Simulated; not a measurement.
# C₅H₇AlClFO₂: one molecule under many settings

How do the results and run time of C₅H₇AlClFO₂ respond when the settings are drawn wide?

Computed with an electronic-structure code, Gaussian basis. Level: the settings change from run to run.

1 further run of the same task is left out (it didn't finish).

**1. The relaxed structure**

The geometry comes from an earlier relaxation with PBE0-D4 in a triple-zeta def2 set; it is a stationary point, not always the lowest conformer.

SMILES `CC1=CC(C)=[O+][Al-]([F])([Cl])[O]1`, 17 atoms, charge 0, spin multiplicity 1.

Atoms are counted from 1 here; the program's logs count them from 0.

Bond lengths: C1–C2 1.488 Å, C1–H11 1.088 Å, C1–H12 1.093 Å, C1–H13 1.093 Å, C2–C3 1.394 Å, C2–O10 1.278 Å, C3–C4 1.394 Å, C3–H14 1.080 Å, C4–C5 1.488 Å, C4–O6 1.278 Å, C5–H15 1.088 Å, C5–H16 1.093 Å, C5–H17 1.093 Å, O6–Al7 1.798 Å, Al7–F8 1.649 Å, Al7–Cl9 2.100 Å, Al7–O10 1.798 Å. Angles: C2–C1–H11 112.5°, C2–C1–H12 109.0°, C2–C1–H13 108.9°, H11–C1–H12 109.8°, H11–C1–H13 109.7°, H12–C1–H13 106.9°, C1–C2–C3 120.9°, C1–C2–O10 115.4°, C3–C2–O10 123.7°, C2–C3–C4 123.2°, C2–C3–H14 118.4°, C4–C3–H14 118.4°, C3–C4–C5 120.9°, C3–C4–O6 123.7°, C5–C4–O6 115.4°, C4–C5–H15 112.5°, C4–C5–H16 108.9°, C4–C5–H17 109.0° and more.

**2. revPBE0/def2-TZVP**

This run has D4 dispersion.

Input file in.yaml:

```yaml
crystal:
  periodic: [false, false, false]
  atoms:
    - {symbol: C, position_ang: [1.571671, -2.084424, -0.519630]}
    - {symbol: C, position_ang: [0.901146, -0.841608, -0.050031]}
    - {symbol: C, position_ang: [-0.375940, -0.505124, -0.497107]}
    - {symbol: C, position_ang: [-1.056131, 0.637036, -0.076651]}
    - {symbol: C, position_ang: [-2.426928, 0.935401, -0.573167]}
    - {symbol: O, position_ang: [-0.572286, 1.488725, 0.743711]}
    - {symbol: Al, position_ang: [1.064893, 1.437814, 1.484570]}
    - {symbol: F, position_ang: [0.937085, 1.297830, 3.122169]}
    - {symbol: Cl, position_ang: [2.255498, 3.000781, 0.742753]}
    - {symbol: O, position_ang: [1.574002, -0.132608, 0.772780]}
    - {symbol: H, position_ang: [0.953525, -2.655380, -1.209173]}
    - {symbol: H, position_ang: [1.824802, -2.700367, 0.346806]}
    - {symbol: H, position_ang: [2.513699, -1.816079, -1.004472]}
    - {symbol: H, position_ang: [-0.866988, -1.167679, -1.194272]}
    - {symbol: H, position_ang: [-2.794224, 0.176904, -1.261169]}
    - {symbol: H, position_ang: [-2.419356, 1.909811, -1.068042]}
    - {symbol: H, position_ang: [-3.103568, 1.018368, 0.280923]}
basis:
  gaussian: {orbitals: def2-TZVP}
hamiltonian: {xc: {name: revPBE0}, dispersion: d4}
output: {forces: true}
```

Command:

```bash
$ dft run in.yaml --threads 4 --pin off --events-out ev --progress --plain --max-ram 66560MiB --backend cuda --devices 0, --max-vram 37GiB
```

The program printed (excerpt; [...] marks lines left out):

```text
Functional definition: revPBE0
  name "revPBE0"
  cite "Zhang & Yang, Phys. Rev. Lett. 80, 890 (1998) doi:10.1103/PhysRevLett.80.890"
  cite "Adamo & Barone, J. Chem. Phys. 110, 6158 (1999) doi:10.1063/1.478522"
  cite "Perdew, Burke & Ernzerhof, Phys. Rev. Lett. 77, 3865 (1996) doi:10.1103/PhysRevLett.77.3865"
[...]
2213 factors; their error is unknown
[...]
mean field -31233.21328790 eV, -1147.7994176980 hartree, gradient 4.1e-5 eV, S^2 0.000000; 0 other end points of the search recorded, 0 dependent functions left out
[...]
reference -31233.21334015 eV, -1147.7994196182 hartree; 46, 46 occupied and 318, 318 virtual orbitals, 2213 factors
Total energy: -31234.33134609 eV, -1147.8405055786 hartree
Atom 0 at     1.571671    -2.084424    -0.519630 Å, force     0.053506    -0.099312    -0.036698 eV/Å
Atom 1 at     0.901146    -0.841608    -0.050031 Å, force    -0.027893     0.020995    -0.008680 eV/Å
Atom 2 at    -0.375940    -0.505124    -0.497107 Å, force    -0.053331    -0.073430    -0.074863 eV/Å
Atom 3 at    -1.056131     0.637036    -0.076651 Å, force     0.026313    -0.023590    -0.003175 eV/Å
Atom 4 at    -2.426928     0.935401    -0.573167 Å, force    -0.109362     0.024400    -0.040662 eV/Å
Atom 5 at    -0.572286     1.488725     0.743711 Å, force    -0.018153     0.106387     0.056746 eV/Å
Atom 6 at     1.064893     1.437814     1.484570 Å, force     0.001130    -0.000217    -0.041134 eV/Å
Atom 7 at     0.937085     1.297830     3.122169 Å, force    -0.008709    -0.008986     0.134698 eV/Å
Atom 8 at     2.255498     3.000781     0.742753 Å, force     0.040579     0.052963    -0.033645 eV/Å
Atom 9 at     1.574002    -0.132608     0.772780 Å, force     0.105662     0.012814     0.060005 eV/Å
Atom 10 at     0.953525    -2.655380    -1.209173 Å, force    -0.003151    -0.009816    -0.007345 eV/Å
Atom 11 at     1.824802    -2.700367     0.346806 Å, force     0.000185    -0.010965     0.008725 eV/Å
Atom 12 at     2.513699    -1.816079    -1.004472 Å, force     0.010021     0.001652    -0.009286 eV/Å
Atom 13 at    -0.866988    -1.167679    -1.194272 Å, force     0.003606     0.004838     0.003561 eV/Å
Atom 14 at    -2.794224     0.176904    -1.261169 Å, force    -0.008549    -0.005513    -0.007587 eV/Å
Atom 15 at    -2.419356     1.909811    -1.068042 Å, force    -0.001327     0.010268    -0.009692 eV/Å
Atom 16 at    -3.103568     1.018368     0.280923 Å, force    -0.010527    -0.002486     0.009032 eV/Å
Dipole moment:    -0.700544    -0.943669    -0.907036 e Å
```

Run time: 15 s. Hardware: 1 × H100 (card shared with other runs) with 4 threads of AMD EPYC 7R13, shared host.

Largest force 0.135 eV/Å, dipole 7.13 D.

**3. B97M-V/6-31++G****

in.yaml: that of step 2 with these lines changed.

```diff
@@ -21,4 +21,3 @@
 basis:
-  gaussian: {orbitals: def2-TZVP}
-hamiltonian: {xc: {name: revPBE0}, dispersion: d4}
-output: {forces: true}
+  gaussian: {orbitals: "6-31++G**"}
+hamiltonian: {xc: {name: B97M-V}}
```

Command:

```bash
$ dft run in.yaml --threads 4 --pin off --events-out ev --progress --plain --max-ram 66560MiB --backend cpu
```

The program printed (excerpt; [...] marks lines left out):

```text
Functional definition: B97M-V
  name "B97M-V"
  cite "Mardirossian & Head-Gordon, J. Chem. Phys. 142, 074111 (2015) doi:10.1063/1.4907719"
  cite "Becke, J. Chem. Phys. 107, 8554 (1997) doi:10.1063/1.475007"
  cite "Vydrov & Van Voorhis, J. Chem. Phys. 133, 244103 (2010) doi:10.1063/1.3521275"
  # Of w^i u^j: cxij and so on, Table III.
[...]
  gx(w, u) = cx00 + cx01*u + cx02*u^2 + (cx10 + cx11*u)*w
  gss(w, u) = css00 + css02*u^2 + css10*w + (css32*w^3 + css42*w^4)*u^2
  gos(w, u) = cos00 + cos01*u + cos03*u^3 + cos10*w + cos32*w^3*u^2
[...]
      + integral(e_c_pw_mod_opposite_spin*gos(b97_w_opposite, b97_u_opposite)) + vv10(b, c)
2317 factors; their error is unknown
[...]
mean field -31230.22698176 eV, -1147.6896729714 hartree, gradient 9.2e-6 eV, S^2 0.000000; 0 other end points of the search recorded, 0 dependent functions left out
reference -31230.22715771 eV, -1147.6896794376 hartree; 46, 46 occupied and 194, 194 virtual orbitals, 2317 factors
Total energy: -31230.22715771 eV, -1147.6896794376 hartree
```

It took 15 s on 4 threads of AMD EPYC 7R13, shared host.

**4. PBE0-DH/def2-mTZVPP**

Options: charge +1, multiplicity 2, coordinates scaled by 1.12.

Input file in.yaml:

```yaml
crystal:
  periodic: [false, false, false]
  atoms:
    - {symbol: C, position_ang: [1.760271, -2.334555, -0.581986]}
    - {symbol: C, position_ang: [1.009284, -0.942601, -0.056035]}
    - {symbol: C, position_ang: [-0.421053, -0.565739, -0.556760]}
    - {symbol: C, position_ang: [-1.182866, 0.713480, -0.085849]}
    - {symbol: C, position_ang: [-2.718160, 1.047649, -0.641947]}
    - {symbol: O, position_ang: [-0.640960, 1.667371, 0.832956]}
    - {symbol: Al, position_ang: [1.192680, 1.610352, 1.662719]}
    - {symbol: F, position_ang: [1.049535, 1.453570, 3.496830]}
    - {symbol: Cl, position_ang: [2.526158, 3.360875, 0.831884]}
    - {symbol: O, position_ang: [1.762882, -0.148521, 0.865513]}
    - {symbol: H, position_ang: [1.067948, -2.974026, -1.354274]}
    - {symbol: H, position_ang: [2.043778, -3.024412, 0.388423]}
    - {symbol: H, position_ang: [2.815343, -2.034009, -1.125009]}
    - {symbol: H, position_ang: [-0.971026, -1.307801, -1.337585]}
    - {symbol: H, position_ang: [-3.129531, 0.198132, -1.412509]}
    - {symbol: H, position_ang: [-2.709679, 2.138989, -1.196207]}
    - {symbol: H, position_ang: [-3.475996, 1.140572, 0.314634]}
basis:
  gaussian: {orbitals: def2-mTZVPP}
total_charge: 1
magnetization: {spin_polarized: true, initial_magnetization: 1}
hamiltonian: {xc: {name: PBE0-DH}}
output: {forces: true}
```

Same command.

The program printed (excerpt; [...] marks lines left out):

```text
Functional definition: PBE0-DH
  name "PBE0-DH"
  cite "Brémond & Adamo, J. Chem. Phys. 135, 024106 (2011) doi:10.1063/1.3604569"
  cite "Perdew, Burke & Ernzerhof, Phys. Rev. Lett. 77, 3865 (1996) doi:10.1103/PhysRevLett.77.3865"
[...]
2286 factors; integrals over basis functions are off by at most 9.6e-4 eV
[...]
mean field -31196.74588696 eV, -1146.4592654320 hartree, gradient 4.7e-6 eV, S^2 0.826824; 2 other end points of the search recorded, 0 dependent functions left out
18 core orbitals not correlated: weight in the atoms' cores, before any rotation towards them, 1.000 or more for the frozen orbitals, at most 0.000 for the correlated occupied ones
reference -31196.74591325 eV, -1146.4592663981 hartree; 28, 27 occupied and 205, 206 virtual orbitals, 2286 factors
second order -53.18504307 eV of doubles, -0.00000000 eV of singles
[...]
Atom 7 at     1.049535     1.453570     3.496830 Å, force     0.153113     0.126256    -4.290063 eV/Å
Atom 8 at     2.526158     3.360875     0.831884 Å, force    -1.892940    -2.489339     0.938696 eV/Å
Atom 9 at     1.762882    -0.148521     0.865513 Å, force    -4.864092    -2.808171    -4.447733 eV/Å
Atom 10 at     1.067948    -2.974026    -1.354274 Å, force     1.755044     1.916207     2.151358 eV/Å
Atom 11 at     2.043778    -3.024412     0.388423 Å, force    -0.863437     2.013986    -2.481488 eV/Å
Atom 12 at     2.815343    -2.034009    -1.125009 Å, force    -2.888260    -0.591537     1.495319 eV/Å
Atom 13 at    -0.971026    -1.307801    -1.337585 Å, force     1.539354     2.076888     2.177487 eV/Å
Atom 14 at    -3.129531     0.198132    -1.412509 Å, force     1.323195     2.236977     2.150676 eV/Å
Atom 15 at    -2.709679     2.138989    -1.196207 Å, force     0.198693    -2.924292     1.529459 eV/Å
Atom 16 at    -3.475996     1.140572     0.314634 Å, force     2.215974    -0.301879    -2.439940 eV/Å
Dipole moment:    -1.444152    -1.943385    -1.763672 e Å
```

It took 56 s on 4 threads of AMD EPYC 7R13, shared host; peak memory 1.6 GiB.

Largest force 7.164 eV/Å, ⟨S²⟩ 0.827.

**5. SVWN5/STO-3G**

This run has multiplicity 3, restricted open-shell orbitals, the search for lower states set to off.

Input file in.yaml:

```yaml
crystal:
  periodic: [false, false, false]
  atoms:
    - {symbol: C, position_ang: [1.571671, -2.084424, -0.519630]}
    - {symbol: C, position_ang: [0.901146, -0.841608, -0.050031]}
    - {symbol: C, position_ang: [-0.375940, -0.505124, -0.497107]}
    - {symbol: C, position_ang: [-1.056131, 0.637036, -0.076651]}
    - {symbol: C, position_ang: [-2.426928, 0.935401, -0.573167]}
    - {symbol: O, position_ang: [-0.572286, 1.488725, 0.743711]}
    - {symbol: Al, position_ang: [1.064893, 1.437814, 1.484570]}
    - {symbol: F, position_ang: [0.937085, 1.297830, 3.122169]}
    - {symbol: Cl, position_ang: [2.255498, 3.000781, 0.742753]}
    - {symbol: O, position_ang: [1.574002, -0.132608, 0.772780]}
    - {symbol: H, position_ang: [0.953525, -2.655380, -1.209173]}
    - {symbol: H, position_ang: [1.824802, -2.700367, 0.346806]}
    - {symbol: H, position_ang: [2.513699, -1.816079, -1.004472]}
    - {symbol: H, position_ang: [-0.866988, -1.167679, -1.194272]}
    - {symbol: H, position_ang: [-2.794224, 0.176904, -1.261169]}
    - {symbol: H, position_ang: [-2.419356, 1.909811, -1.068042]}
    - {symbol: H, position_ang: [-3.103568, 1.018368, 0.280923]}
basis:
  gaussian: {orbitals: STO-3G}
magnetization: {spin_polarized: false, initial_magnetization: 2}
hamiltonian: {xc: {name: SVWN5}}
scf: {lower_state_search: off}
```

Launched as before.

The program printed (excerpt; [...] marks lines left out):

```text
Functional definition: SVWN5
  name "SVWN5"
  cite "Dirac, Proc. Camb. Phil. Soc. 26, 376 (1930) doi:10.1017/S0305004100016108"
  cite "Slater, Phys. Rev. 81, 385 (1951) doi:10.1103/PhysRev.81.385"
  cite "Vosko, Wilk & Nusair, Can. J. Phys. 58, 1200 (1980) doi:10.1139/p80-159"
[...]
868 factors; integrals over basis functions are off by at most 5.4e-5 eV
[...]
mean field -30690.16586004 eV, -1127.8427928147 hartree, gradient 2.2e-6 eV, S^2 2.000000; 0 other end points of the search recorded, 0 dependent functions left out
reference -30690.16588953 eV, -1127.8427938987 hartree; 47, 45 occupied and 18, 20 virtual orbitals, 868 factors
Total energy: -30690.16588953 eV, -1127.8427938987 hartree
Checks for a lower state left out: stability, starts, cluster_reference, orbital_swaps, neighbouring_geometries, increment
```

It took 0.85 s on 4 threads of AMD EPYC 7R13, shared host.

(Part 1 of 2 ends here.)
